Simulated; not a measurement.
**BH₆NOSi: single points with varied inputs**

Aim: run BH₆NOSi under a spread of inputs, and see what each costs and gives.

The runs use an electronic-structure code, Gaussian basis; the settings change from run to run.

## Step 1: The relaxed structure

The geometry comes from an earlier relaxation with PBE0-D4 in a triple-zeta def2 set; it is a stationary point, not always the lowest conformer.

SMILES `BO[SiH2]N`, 10 atoms, charge 0, spin multiplicity 1.

Atoms are counted from 1 here; the program's logs count them from 0.

Bond lengths: B1–O2 1.344 Å, B1–H5 1.205 Å, B1–H6 1.200 Å, O2–Si3 1.666 Å, Si3–N4 1.699 Å, Si3–H7 1.483 Å, Si3–H8 1.479 Å, N4–H9 1.006 Å, N4–H10 1.006 Å. Angles: O2–B1–H5 120.2°, O2–B1–H6 118.3°, H5–B1–H6 121.5°, B1–O2–Si3 132.0°, O2–Si3–N4 114.2°, O2–Si3–H7 107.5°, O2–Si3–H8 105.2°, N4–Si3–H7 108.3°, N4–Si3–H8 108.1°, H7–Si3–H8 113.6°, Si3–N4–H9 121.7°, Si3–N4–H10 121.7°, H9–N4–H10 111.8°.

## Step 2: HSE06/aug-cc-pVTZ

Set apart from the defaults: the search for lower states set to full.

in.yaml

```yaml
crystal:
  periodic: [false, false, false]
  atoms:
    - {symbol: B, position_ang: [-1.769474, 1.017169, 0.053754]}
    - {symbol: O, position_ang: [-0.784415, 0.361759, -0.583826]}
    - {symbol: Si, position_ang: [0.819182, 0.117310, -0.205313]}
    - {symbol: N, position_ang: [1.222061, -1.502171, 0.110859]}
    - {symbol: H, position_ang: [-1.550336, 1.568836, 1.102793]}
    - {symbol: H, position_ang: [-2.859906, 1.033284, -0.446902]}
    - {symbol: H, position_ang: [1.118355, 0.916072, 1.007588]}
    - {symbol: H, position_ang: [1.569926, 0.553452, -1.402321]}
    - {symbol: H, position_ang: [1.304705, -2.180400, -0.627972]}
    - {symbol: H, position_ang: [1.013003, -1.936512, 0.994239]}
basis:
  gaussian: {orbitals: aug-cc-pVTZ}
hamiltonian: {xc: {name: HSE06}}
scf: {lower_state_search: full}
```

Run with:

```
$ dft run in.yaml --threads 2 --pin off --events-out ev --progress --plain --max-ram 4352MiB
```

The log of the run:

```text
Functional definition: HSE06
  name "HSE06"
  cite "Heyd, Scuseria & Ernzerhof, J. Chem. Phys. 118, 8207 (2003) doi:10.1063/1.1564060"
  cite "Krukau, Vydrov, Izmaylov & Scuseria, J. Chem. Phys. 125, 224106 (2006) doi:10.1063/1.2404663"
  cite "Heyd & Scuseria, J. Chem. Phys. 120, 7274 (2004) doi:10.1063/1.1668634"
  cite "Ernzerhof & Perdew, J. Chem. Phys. 109, 3313 (1998) doi:10.1063/1.476928"
  cite "Perdew, Burke & Ernzerhof, Phys. Rev. Lett. 77, 3865 (1996) doi:10.1103/PhysRevLett.77.3865"
  parent pbe
  parameter a = 0.25
  parameter omega = 0.11/bohr
  # The whole range is PBE's own exchange, as in plane waves. The composition of these papers is wPBEh.
  exchange = pbe_x - a*pbe_x_sr(omega) + a*exact_x_sr(omega)
  correlation = pbe_c
1397 factors; their error is unknown
135 factors; integrals over basis functions are off by at most 1.7e-6 eV
mean field evaluation 1: about -12174.0327 eV, gradient 7.7e1 eV
mean field evaluation 2: about -12152.8114 eV, gradient 1.2e2 eV
mean field evaluation 4: about -12184.4523 eV, gradient 9.4e0 eV
mean field evaluation 8: about -12184.6386 eV, gradient 3.4e-1 eV
mean field evaluation 16: about -12174.0540 eV, gradient 7.7e1 eV
mean field -12184.63875769 eV, -447.7772153003 hartree, gradient 6.8e-5 eV, S^2 0.000000; 0 other end points of the search recorded, 0 dependent functions left out
reference -12184.63881981 eV, -447.7772175831 hartree; 20, 20 occupied and 306, 306 virtual orbitals, 1397 factors
Total energy: -12184.63881981 eV, -447.7772175831 hartree
```

It took 6.5 s on 2 threads of Arm Neoverse V2, shared host; peak memory 0.76 GiB.

## Step 3: revPBE0/6-31G*

Options: multiplicity 3, restricted open-shell orbitals, finite nuclei, D3(BJ) dispersion.

Changes to in.yaml since step 2:

```diff
@@ -14,4 +14,5 @@
 basis:
-  gaussian: {orbitals: aug-cc-pVTZ}
-hamiltonian: {xc: {name: HSE06}}
-scf: {lower_state_search: full}
+  gaussian: {orbitals: "6-31G*", nuclear_model: gaussian}
+magnetization: {spin_polarized: false, initial_magnetization: 2}
+hamiltonian: {xc: {name: revPBE0}, dispersion: d3bj}
+output: {forces: true}
```

Launched as before.

The log of the run:

```text
Functional definition: revPBE0
  name "revPBE0"
  cite "Zhang & Yang, Phys. Rev. Lett. 80, 890 (1998) doi:10.1103/PhysRevLett.80.890"
  cite "Adamo & Barone, J. Chem. Phys. 110, 6158 (1999) doi:10.1063/1.478522"
  cite "Perdew, Burke & Ernzerhof, Phys. Rev. Lett. 77, 3865 (1996) doi:10.1103/PhysRevLett.77.3865"
  parameter a = 0.25
  parameter kappa = 1.245
  parameter beta = 0.06672455060314922
  exchange = (1 - a)*pbe_x(kappa = kappa, mu = beta*pi^2/3) + a*exact_x
  correlation = pbe_c(beta = beta)
760 factors; integrals over basis functions are off by at most 9.4e-4 eV
mean field evaluation 1: about -12174.8490 eV, gradient 5.8e1 eV
mean field evaluation 2: about -12174.8672 eV, gradient 5.8e1 eV
mean field evaluation 4: about -12170.8476 eV, gradient 4.0e1 eV
mean field evaluation 8: about -12181.4131 eV, gradient 8.2e-1 eV
mean field evaluation 16: about -12181.4200 eV, gradient 3.7e-2 eV
mean field evaluation 32: about -12174.4339 eV, gradient 4.7e1 eV
mean field -12181.42002337 eV, -447.6589289959 hartree, gradient 4.9e-5 eV, S^2 2.000000; 3 other end points of the search recorded, 0 dependent functions left out
the calculation of the forces begins
reference -12181.42005545 eV, -447.6589301746 hartree; 21, 19 occupied and 55, 57 virtual orbitals, 760 factors
Total energy: -12181.79464124 eV, -447.6726959487 hartree
Atom 0 at    -1.769474     1.017169     0.053754 Å, force    -0.617098    -0.038009    -0.226707 eV/Å
Atom 1 at    -0.784415     0.361759    -0.583826 Å, force     1.080149    -0.323327    -0.188769 eV/Å
Atom 2 at     0.819182     0.117310    -0.205313 Å, force     0.649391    -0.081316    -0.463344 eV/Å
Atom 3 at     1.222061    -1.502171     0.110859 Å, force     0.253598    -0.170344     0.144187 eV/Å
Atom 4 at    -1.550336     1.568836     1.102793 Å, force    -0.381003     0.437024     0.627342 eV/Å
Atom 5 at    -2.859906     1.033284    -0.446902 Å, force    -0.943006     0.394625     0.119205 eV/Å
Atom 6 at     1.118355     0.916072     1.007588 Å, force    -0.073118    -0.001683    -0.020280 eV/Å
Atom 7 at     1.569926     0.553452    -1.402321 Å, force     0.087416    -0.016086    -0.014079 eV/Å
Atom 8 at     1.304705    -2.180400    -0.627972 Å, force     0.005671    -0.116805    -0.135487 eV/Å
Atom 9 at     1.013003    -1.936512     0.994239 Å, force    -0.062000    -0.084080     0.157933 eV/Å
Dipole moment:     0.294455    -0.397638     0.094245 e Å
```

Run time: 4.6 s. Hardware: 2 threads of Arm Neoverse V2, shared host.

Largest force 1.143 eV/Å, dipole 2.42 D.

## Step 4: wB97/def2-TZVP

This run has the search for lower states set to off.

Changes to in.yaml since step 3:

```diff
@@ -14,5 +14,5 @@
 basis:
-  gaussian: {orbitals: "6-31G*", nuclear_model: gaussian}
-magnetization: {spin_polarized: false, initial_magnetization: 2}
-hamiltonian: {xc: {name: revPBE0}, dispersion: d3bj}
+  gaussian: {orbitals: def2-TZVP}
+hamiltonian: {xc: {name: wB97}}
+scf: {lower_state_search: off}
 output: {forces: true}
```

Same command.

The log of the run:

```text
Functional definition: wB97
  name "wB97"
  cite "Chai & Head-Gordon, J. Chem. Phys. 128, 084106 (2008) doi:10.1063/1.2834918"
  cite "Becke, J. Chem. Phys. 107, 8554 (1997) doi:10.1063/1.475007"
  parameter omega = 0.4/bohr
  parameter cx1 = 1.13116
  parameter cx2 = -2.74915
  parameter cx3 = 12.0900
  parameter cx4 = -5.71642
  parameter css1 = -2.55352
  parameter css2 = 11.8926
  parameter css3 = -26.9452
  parameter css4 = 17.0927
  parameter cos1 = 3.99051
  parameter cos2 = -17.0066
  parameter cos3 = 1.07292
  parameter cos4 = 8.88211
  # The coefficients of nought are those of the uniform gas.
  exchange = spin_sum(e_x_unif_sr(omega)*poly(b97_u_x, 1, cx1, cx2, cx3, cx4)) + exact_x_lr(omega)
  correlation = spin_sum(e_c_pw_same_spin*poly(b97_u_same, 1, css1, css2, css3, css4))
      + integral(e_c_pw_opposite_spin*poly(b97_u_opposite, 1, cos1, cos2, cos3, cos4))
these checks for a lower state are left out or cut short: stability, starts, cluster_reference, orbital_swaps, neighbouring_geometries, increment
991 factors; their error is unknown
380 factors; integrals over basis functions are off by at most 2.2e-5 eV
mean field evaluation 1: about -12186.1144 eV, gradient 6.2e1 eV
mean field evaluation 2: about -12186.1174 eV, gradient 6.3e1 eV
mean field evaluation 4: about -12192.5283 eV, gradient 3.2e0 eV
mean field evaluation 8: about -12192.5487 eV, gradient 7.5e-2 eV
mean field evaluation 16: about -12192.5309 eV, gradient 3.3e-3 eV
mean field -12192.53089549 eV, -448.0672460148 hartree, gradient 7.7e-6 eV, S^2 0.000000; 0 other end points of the search recorded, 0 dependent functions left out
the calculation of the forces begins
reference -12192.53088351 eV, -448.0672455748 hartree; 20, 20 occupied and 146, 146 virtual orbitals, 991 factors
Total energy: -12192.53088351 eV, -448.0672455748 hartree
Atom 0 at    -1.769474     1.017169     0.053754 Å, force    -0.327844     0.172081     0.136201 eV/Å
Atom 1 at    -0.784415     0.361759    -0.583826 Å, force     0.200578    -0.173043    -0.179978 eV/Å
Atom 2 at     0.819182     0.117310    -0.205313 Å, force     0.182141     0.105901    -0.038309 eV/Å
Atom 3 at     1.222061    -1.502171     0.110859 Å, force    -0.010533    -0.104619     0.024807 eV/Å
Atom 4 at    -1.550336     1.568836     1.102793 Å, force     0.024613     0.023101     0.049827 eV/Å
Atom 5 at    -2.859906     1.033284    -0.446902 Å, force    -0.051627     0.011001    -0.007356 eV/Å
Atom 6 at     1.118355     0.916072     1.007588 Å, force    -0.024201    -0.014339    -0.040816 eV/Å
Atom 7 at     1.569926     0.553452    -1.402321 Å, force    -0.016473    -0.003090     0.050624 eV/Å
Atom 8 at     1.304705    -2.180400    -0.627972 Å, force     0.011400    -0.008566    -0.004897 eV/Å
Atom 9 at     1.013003    -1.936512     0.994239 Å, force     0.011946    -0.008426     0.009897 eV/Å
Dipole moment:     0.158491    -0.312649     0.091627 e Å
Checks for a lower state left out: stability, starts, cluster_reference, orbital_swaps, neighbouring_geometries, increment
```

It took 3.8 s on 2 threads of Arm Neoverse V2, shared host.

Largest force 0.395 eV/Å, dipole 1.74 D.

## Step 5: CCSD(T)/def2-mTZVP

Options: the search for lower states set to light.

Changes to in.yaml since step 4:

```diff
@@ -14,5 +14,5 @@
 basis:
-  gaussian: {orbitals: def2-TZVP}
-hamiltonian: {xc: {name: wB97}}
-scf: {lower_state_search: off}
-output: {forces: true}
+  gaussian: {orbitals: def2-mTZVP}
+hamiltonian: {xc: {name: HF}}
+correlation: {method: ccsd_t}
+scf: {lower_state_search: light}
```

The command is unchanged.

The log of the run:

```text
Functional definition: HF
  name "HF"
  cite "Fock, Z. Phys. 61, 126 (1930) doi:10.1007/BF01340294"
  parent pbe
  exchange = exact_x
  correlation = 0
941 factors; integrals over basis functions are off by at most 1.0e-3 eV
mean field evaluation 1: about -12148.0268 eV, gradient 4.6e1 eV
mean field evaluation 2: about -12148.0828 eV, gradient 4.6e1 eV
mean field evaluation 4: about -12152.2356 eV, gradient 3.7e0 eV
mean field evaluation 8: about -12152.2818 eV, gradient 2.0e-1 eV
mean field evaluation 16: about -12150.8846 eV, gradient 2.8e1 eV
mean field -12152.28191771 eV, -446.5881233632 hartree, gradient 2.6e-6 eV, S^2 0.000000; 0 other end points of the search recorded, 0 dependent functions left out
8 core orbitals not correlated: weight in the atoms' cores, before any rotation towards them, 1.000 or more for the frozen orbitals, at most 0.000 for the correlated occupied ones
reference -12152.28191771 eV, -446.5881233632 hartree; 12, 12 occupied and 82, 82 virtual orbitals, 941 factors
second order -14.39770017 eV of doubles, -0.00000000 eV of singles
cycle   1  -14.78435563 eV  change   -3.9e-1 eV  update   9.6e-2
cycle   2  -15.23067536 eV  change   -4.5e-1 eV  update   2.9e-2
cycle   3  -15.34047987 eV  change   -1.1e-1 eV  update   1.6e-2
cycle   4  -15.33177813 eV  change    8.7e-3 eV  update   4.1e-3
cycle   5  -15.33215364 eV  change   -3.8e-4 eV  update   1.9e-3
cycle   6  -15.33236995 eV  change   -2.2e-4 eV  update   5.3e-4
cycle   7  -15.33206351 eV  change    3.1e-4 eV  update   1.9e-4
cycle   8  -15.33201927 eV  change    4.4e-5 eV  update   5.8e-5
cycle   9  -15.33203962 eV  change   -2.0e-5 eV  update   2.2e-5
perturbative correction -0.47188986 eV, -0.0173416324 hartree
Total energy: -12168.08584718 eV, -447.1689070591 hartree
```

Wall time 4.5 s (2 threads of Arm Neoverse V2, shared host).

T1 0.014.

## Step 6: BHLYP/def2-mTZVP

Set apart from the defaults: a point charge of 0.50 e beside it, D4 dispersion, high accuracy.

Changes to in.yaml since step 5:

```diff
@@ -14,5 +14,4 @@
 basis:
-  gaussian: {orbitals: def2-mTZVP}
-hamiltonian: {xc: {name: HF}}
-correlation: {method: ccsd_t}
-scf: {lower_state_search: light}
+  gaussian: {orbitals: def2-mTZVP, point_charges: [{charge: 0.50, position_ang: [4.387, -0.414, -0.190]}]}
+hamiltonian: {xc: {name: BHLYP}, dispersion: d4}
+accuracy: high
```

Same command.

The log of the run:

```text
Functional definition: BHLYP
  name "BHLYP"
  cite "Becke, J. Chem. Phys. 98, 1372 (1993) doi:10.1063/1.464304"
  cite "Becke, Phys. Rev. A 38, 3098 (1988) doi:10.1103/PhysRevA.38.3098"
  cite "Lee, Yang & Parr, Phys. Rev. B 37, 785 (1988) doi:10.1103/PhysRevB.37.785"
  parameter a = 0.5
  exchange = (1 - a)*b88_x + a*exact_x
  correlation = lyp_c
2100 factors; integrals over basis functions are off by at most 3.9e-9 eV
mean field evaluation 1: about -12183.8951 eV, gradient 6.4e1 eV
mean field evaluation 2: about -12181.2694 eV, gradient 7.3e1 eV
mean field evaluation 4: about -12190.8516 eV, gradient 3.3e0 eV
mean field evaluation 8: about -12190.9091 eV, gradient 6.7e-2 eV
mean field evaluation 16: about -12190.9091 eV, gradient 4.7e-6 eV
mean field -12190.90908954 eV, -448.0076457455 hartree, gradient 4.7e-8 eV, S^2 0.000000; 0 other end points of the search recorded, 0 dependent functions left out
reference -12190.90912126 eV, -448.0076469114 hartree; 20, 20 occupied and 82, 82 virtual orbitals, 2100 factors
Total energy: -12191.11208263 eV, -448.0151056043 hartree
```

It took 3.9 s on 2 threads of Arm Neoverse V2, shared host.

(Continued in part 2 of 2.)
